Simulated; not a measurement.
# BN: shifting one sublattice

This session takes BN and sets out to measure how stiffly every N atom is held.

Method: DFT PBE, scalar-relativistic, plane waves, PAW.

## 1. The starting structure

The structure is cubic, space group F-43m (No. 216). The conventional cell has a = 3.626 Å, b = 3.626 Å, c = 3.626 Å, α = 90.00°, β = 90.00°, γ = 90.00°. B (site symmetry -43m) has 4 N at 1.57 Å as nearest neighbours. N (site symmetry -43m) has 4 B at 1.57 Å as nearest neighbours.

Coordinates:

```
B N
1.0
     0.00000    1.81300    1.81300
     1.81300    0.00000    1.81300
     1.81300    1.81300    0.00000
B N
1 1
Direct
  0.00000 0.00000 0.00000
  0.75000 0.75000 0.75000
```

Source of the structure: the Materials Project (structure only).

## 2. A first look at the start

input.yaml

```yaml
crystal:
  lattice:
    - [0.0, 1.813001, 1.813001]
    - [1.813001, 0.0, 1.813001]
    - [1.813001, 1.813001, 0.0]
  atoms:
    - { symbol: B, position: [0.0, 0.0, 0.0] }
    - { symbol: "N", position: [0.75, 0.75, 0.75] }
basis:
  ecutwfc: 300.0
kpoints:
  mp_grid: { grid: [8, 8, 8] }
hamiltonian:
  xc: pbe
scf:
  occupations: { method: gaussian, width: 0.1 }
output:
  forces: true
  stress: true
  eigenvalues: true
```

Command:

```sh
$ dft run input.yaml --threads 1 --pin off --max-ram 2560MiB --backend cpu --events-out ev --progress --plain --runs-dir out
```

The program printed, shortened:

```text
Warning: basis.ecutwfc = 300 eV is below the records' recommended 420 eV, and the density's cutoff is lower with it unless basis.ecutrho_ratio is high enough to keep the records' density cutoff: compare with a run at a higher cutoff
Warning: RAYON_NUM_THREADS=1 ignored (pool sized by the plan → 1); use --threads N
[...]
Pseudopotentials: kind: paw
Pseudopotential: B, paw, valence charge 3, recommended cutoff 420 eV (normal), B.paw
Pseudopotential: N, paw, valence charge 5, recommended cutoff 420 eV (normal), N.paw
Functional definition: PBE
[...]
Crystal: 2 atoms, lattice volume = 11.919 Å³
Basis set: ecut = 300 eV, 137 PW (Γ), exchange–correlation on 30×30×30 points (8 copies of the dense FFT grid, shifted against one another)
Bands: 8, of which v1, the nominal top of the filled ones, is band 4 counted from 1 (3 counted from 0)
Symmetry: 24 space group operations
Space group: F-43m (ITA 216), of the structure as read, at distance tolerance 2.3e-5 Å
k-points: 29 of 512 (time reversal used)
[...]
SCF iter   1: F=—  HF=-541.997590 eV  |F-HF|=—  |Δ(HF+E_count)|=         —  Δρ=1.26e-2  dr2=4.07e-3  ethr=1.77e-3  ⟨swp⟩=4.1  Hψ=1444  notcnv=0
[...]
SCF iter   6: F=-541.999667 eV  HF=-541.999667 eV  |F-HF|=6.71e-11  |Δ(HF+E_count)|=   1.68e-8  Δρ=1.82e-6  dr2=2.14e-10  ethr=1.99e-10  ⟨swp⟩=1.3  Hψ=725  notcnv=0
[...]
SCF converged after 6 iterations
Free energy (F): -541.999667 eV
[...]
E sigma→0 (E₀):  -541.999667 eV
Fermi energy:    13.276054 eV
[...]
--- Forces (eV/Å), atoms counted from 1 ---
  atom   1  B     -0.00000000     0.00000000     0.00000000
  atom   2  N      0.00000000    -0.00000000     0.00000000
[...]
--- Stress (GPa, compression-positive) ---
       -1.246134       0.000000      -0.000000
        0.000000      -1.246134       0.000000
       -0.000000       0.000000      -1.246134
  P = ⅓ Tr σ = -1.2461 GPa (-12.461 kbar)
--- Band table (eV; the first three rows and the last of 29) ---
  k-point 0: bands = ["-9.1171", "11.0704", "11.0704", "11.0704", "19.8457", "19.8457", "19.8457", "21.1487"]
[...]
```

Wall time 0.98 s (1 thread of Intel Xeon at 2.50GHz (Skylake/Cascade Lake), shared host); peak memory 0.27 GiB.

The cell is taken as given, not relaxed at this level.

## 3. The reference: the undisturbed cell on the scan's mesh

Changes to input.yaml since step 2:

```diff
@@ -11,3 +11,3 @@
 kpoints:
-  mp_grid: { grid: [8, 8, 8] }
+  mp_grid: { grid: [6, 6, 6] }
 hamiltonian:
@@ -15,3 +15,3 @@
 scf:
-  occupations: { method: gaussian, width: 0.1 }
+  occupations: { method: gaussian, width: 0.05 }
 output:
```

Command:

```sh
$ dft run input.yaml --threads 1 --pin off --max-ram 2560MiB --backend cpu --events-out ev --progress --plain --runs-dir out
```

The program printed, shortened:

```text
Warning: basis.ecutwfc = 300 eV is below the records' recommended 420 eV, and the density's cutoff is lower with it unless basis.ecutrho_ratio is high enough to keep the records' density cutoff: compare with a run at a higher cutoff
Warning: RAYON_NUM_THREADS=1 ignored (pool sized by the plan → 1); use --threads N
[...]
[... 4 set-up lines as earlier in the session ...]
[...]
Crystal: 2 atoms, lattice volume = 11.919 Å³
Basis set: ecut = 300 eV, 137 PW (Γ), exchange–correlation on 30×30×30 points (8 copies of the dense FFT grid, shifted against one another)
Bands: 8, of which v1, the nominal top of the filled ones, is band 4 counted from 1 (3 counted from 0)
[... 2 set-up lines as earlier in the session ...]
k-points: 16 of 216 (time reversal used)
[...]
SCF iter   1: F=—  HF=-542.001551 eV  |F-HF|=—  |Δ(HF+E_count)|=         —  Δρ=1.23e-2  dr2=3.73e-3  ethr=1.77e-3  ⟨swp⟩=4.2  Hψ=802  notcnv=0
[...]
SCF iter   6: F=-542.003665 eV  HF=-542.003665 eV  |F-HF|=6.89e-11  |Δ(HF+E_count)|=   1.77e-8  Δρ=1.67e-6  dr2=1.97e-10  ethr=1.85e-10  ⟨swp⟩=1.4  Hψ=409  notcnv=0
[...]
SCF converged after 6 iterations
Free energy (F): -542.003665 eV
[...]
E sigma→0 (E₀):  -542.003665 eV
Fermi energy:    13.278743 eV
[...]
--- Forces (eV/Å), atoms counted from 1 ---
  atom   1  B     -0.00000000     0.00000000     0.00000000
  atom   2  N      0.00000000    -0.00000000    -0.00000000
[...]
--- Stress (GPa, compression-positive) ---
       -1.735189       0.000000      -0.000000
        0.000000      -1.735189       0.000000
        0.000000       0.000000      -1.735189
  P = ⅓ Tr σ = -1.7352 GPa (-17.352 kbar)
--- Band table (eV; the first three rows and the last of 16) ---
  k-point 0: bands = ["-9.1148", "11.0744", "11.0744", "11.0744", "19.8465", "19.8465", "19.8465", "21.1522"]
[...]
```

It took 0.88 s on 1 thread of Intel Xeon at 2.50GHz (Skylake/Cascade Lake), shared host; peak memory 0.26 GiB.

Reference values: F = -542.0037 eV; pressure -1.74 GPa; largest force 0.000 eV/Å; gap on the mesh 4.41 eV.

## 4. Setting up shifting one sublattice

Every N atom is moved by x along the Cartesian unit vector (0.000, 1.000, 0.000); the cell and all other atoms stay fixed. Forces below are components along that vector, summed over the moved atoms.

## 5. Point x = -0.500 Å

Changes to input.yaml since step 3:

```diff
@@ -7,3 +7,3 @@
     - { symbol: B, position: [0.0, 0.0, 0.0] }
-    - { symbol: "N", position: [0.75, 0.75, 0.75] }
+    - { symbol: "N", position: [0.612107081, 0.887892919, 0.612107081] }
 basis:
```

Command:

```sh
$ dft run input.yaml --threads 1 --pin off --max-ram 2560MiB --backend cpu --events-out ev --progress --plain --runs-dir out
```

The program printed, shortened:

```text
Warning: basis.ecutwfc = 300 eV is below the records' recommended 420 eV, and the density's cutoff is lower with it unless basis.ecutrho_ratio is high enough to keep the records' density cutoff: compare with a run at a higher cutoff
Warning: RAYON_NUM_THREADS=1 ignored (pool sized by the plan → 1); use --threads N
[...]
[... 4 set-up lines as earlier in the session ...]
[...]
Crystal: 2 atoms, lattice volume = 11.919 Å³
Basis set: ecut = 300 eV, 137 PW (Γ), exchange–correlation on 30×30×30 points (8 copies of the dense FFT grid, shifted against one another)
Bands: 8, of which v1, the nominal top of the filled ones, is band 4 counted from 1 (3 counted from 0)
Symmetry: 4 space group operations
Space group: Imm2 (ITA 44), of the structure as read, at distance tolerance 2.3e-5 Å
k-points: 46 of 216 (time reversal used)
[...]
SCF iter   1: F=—  HF=-539.731310 eV  |F-HF|=—  |Δ(HF+E_count)|=         —  Δρ=1.47e-2  dr2=6.24e-3  ethr=1.77e-3  ⟨swp⟩=3.8  Hψ=2325  notcnv=0
[...]
SCF iter   6: F=-539.735787 eV  HF=-539.735787 eV  |F-HF|=1.17e-9  |Δ(HF+E_count)|=   9.05e-8  Δρ=5.58e-6  dr2=1.18e-9  ethr=9.67e-10  ⟨swp⟩=2.3  Hψ=1427  notcnv=0
[...]
SCF converged after 6 iterations
Free energy (F): -539.735787 eV
[...]
E sigma→0 (E₀):  -539.735787 eV
Fermi energy:    12.781583 eV
[...]
--- Forces (eV/Å), atoms counted from 1 ---
  atom   1  B     -0.00000000    -6.19474889    -0.00000000
  atom   2  N     -0.00000000     6.19475084     0.00000000
[...]
--- Stress (GPa, compression-positive) ---
       65.864102       0.000000      -9.941739
        0.000000      45.041732       0.000000
       -9.941739       0.000000      65.864102
  P = ⅓ Tr σ = 58.9233 GPa (589.233 kbar)
--- Band table (eV; the first three rows and the last of 46) ---
  k-point 0: bands = ["-9.2271", "5.7892", "11.9199", "12.2920", "18.2833", "21.2037", "21.3143", "26.1449"]
[...]
```

Wall time 1.3 s (1 thread of Intel Xeon at 2.50GHz (Skylake/Cascade Lake), shared host); peak memory 0.27 GiB.

## 6. x = 0.375 Å

Changes to input.yaml since step 5:

```diff
@@ -7,3 +7,3 @@
     - { symbol: B, position: [0.0, 0.0, 0.0] }
-    - { symbol: "N", position: [0.612107081, 0.887892919, 0.612107081] }
+    - { symbol: "N", position: [0.8534196892, 0.6465803108, 0.8534196892] }
 basis:
```

Command:

```sh
$ dft run input.yaml --threads 1 --pin off --max-ram 2560MiB --backend cpu --events-out ev --progress --plain --runs-dir out
```

The program printed, shortened:

```text
Warning: basis.ecutwfc = 300 eV is below the records' recommended 420 eV, and the density's cutoff is lower with it unless basis.ecutrho_ratio is high enough to keep the records' density cutoff: compare with a run at a higher cutoff
Warning: RAYON_NUM_THREADS=1 ignored (pool sized by the plan → 1); use --threads N
[...]
[... 4 set-up lines as earlier in the session ...]
[...]
Crystal: 2 atoms, lattice volume = 11.919 Å³
Basis set: ecut = 300 eV, 137 PW (Γ), exchange–correlation on 30×30×30 points (8 copies of the dense FFT grid, shifted against one another)
Bands: 8, of which v1, the nominal top of the filled ones, is band 4 counted from 1 (3 counted from 0)
[... 2 set-up lines as earlier in the session ...]
k-points: 46 of 216 (time reversal used)
[...]
SCF iter   1: F=—  HF=-540.533553 eV  |F-HF|=—  |Δ(HF+E_count)|=         —  Δρ=1.36e-2  dr2=4.26e-3  ethr=1.77e-3  ⟨swp⟩=3.9  Hψ=2323  notcnv=0
[...]
SCF iter   6: F=-540.537396 eV  HF=-540.537396 eV  |F-HF|=8.15e-10  |Δ(HF+E_count)|=   3.69e-8  Δρ=5.13e-6  dr2=1.10e-9  ethr=5.50e-10  ⟨swp⟩=2.2  Hψ=1410  notcnv=0
[...]
SCF converged after 6 iterations
Free energy (F): -540.537396 eV
[...]
E sigma→0 (E₀):  -540.537396 eV
Fermi energy:    13.148036 eV
[...]
--- Forces (eV/Å), atoms counted from 1 ---
  atom   1  B     -0.00000000     6.42708396     0.00000000
  atom   2  N     -0.00000000    -6.42710748    -0.00000000
[...]
--- Stress (GPa, compression-positive) ---
       41.552468       0.000000      10.196890
       -0.000000      25.039022       0.000000
       10.196890       0.000000      41.552468
  P = ⅓ Tr σ = 36.0480 GPa (360.480 kbar)
--- Band table (eV; the first three rows and the last of 46) ---
  k-point 0: bands = ["-9.1983", "7.0334", "11.9988", "12.2594", "18.4471", "20.0619", "21.3443", "24.2920"]
[...]
```

Wall time 0.96 s (1 thread of Intel Xeon at 2.50GHz (Skylake/Cascade Lake), shared host); peak memory 0.27 GiB.

## 7. x = -0.250 Å

Changes to input.yaml since step 6:

```diff
@@ -7,3 +7,3 @@
     - { symbol: B, position: [0.0, 0.0, 0.0] }
-    - { symbol: "N", position: [0.8534196892, 0.6465803108, 0.8534196892] }
+    - { symbol: "N", position: [0.6810535405, 0.8189464595, 0.6810535405] }
 basis:
```

Command:

```sh
$ dft run input.yaml --threads 1 --pin off --max-ram 2560MiB --backend cpu --events-out ev --progress --plain --runs-dir out
```

The program printed, shortened:

```text
[...]
SCF converged after 6 iterations
Free energy (F): -541.285049 eV
[...]
E sigma→0 (E₀):  -541.285049 eV
Fermi energy:    13.562948 eV
[...]
--- Forces (eV/Å), atoms counted from 1 ---
  atom   1  B     -0.00000000    -5.30499104    -0.00000000
  atom   2  N      0.00000000     5.30500034     0.00000000
[...]
--- Stress (GPa, compression-positive) ---
       19.098063      -0.000000      -7.820971
        0.000000      10.131612       0.000000
       -7.820971       0.000000      19.098063
  P = ⅓ Tr σ = 16.1092 GPa (161.092 kbar)
--- Band table (eV; the first three rows and the last of 46) ---
  k-point 0: bands = ["-9.1607", "8.4164", "11.5596", "12.3677", "18.9934", "19.3151", "21.3157", "22.5348"]
[...]
```

It took 1.4 s on 1 thread of Intel Xeon at 2.50GHz (Skylake/Cascade Lake), shared host; peak memory 0.27 GiB.

(Part 1 of 2 ends here.)
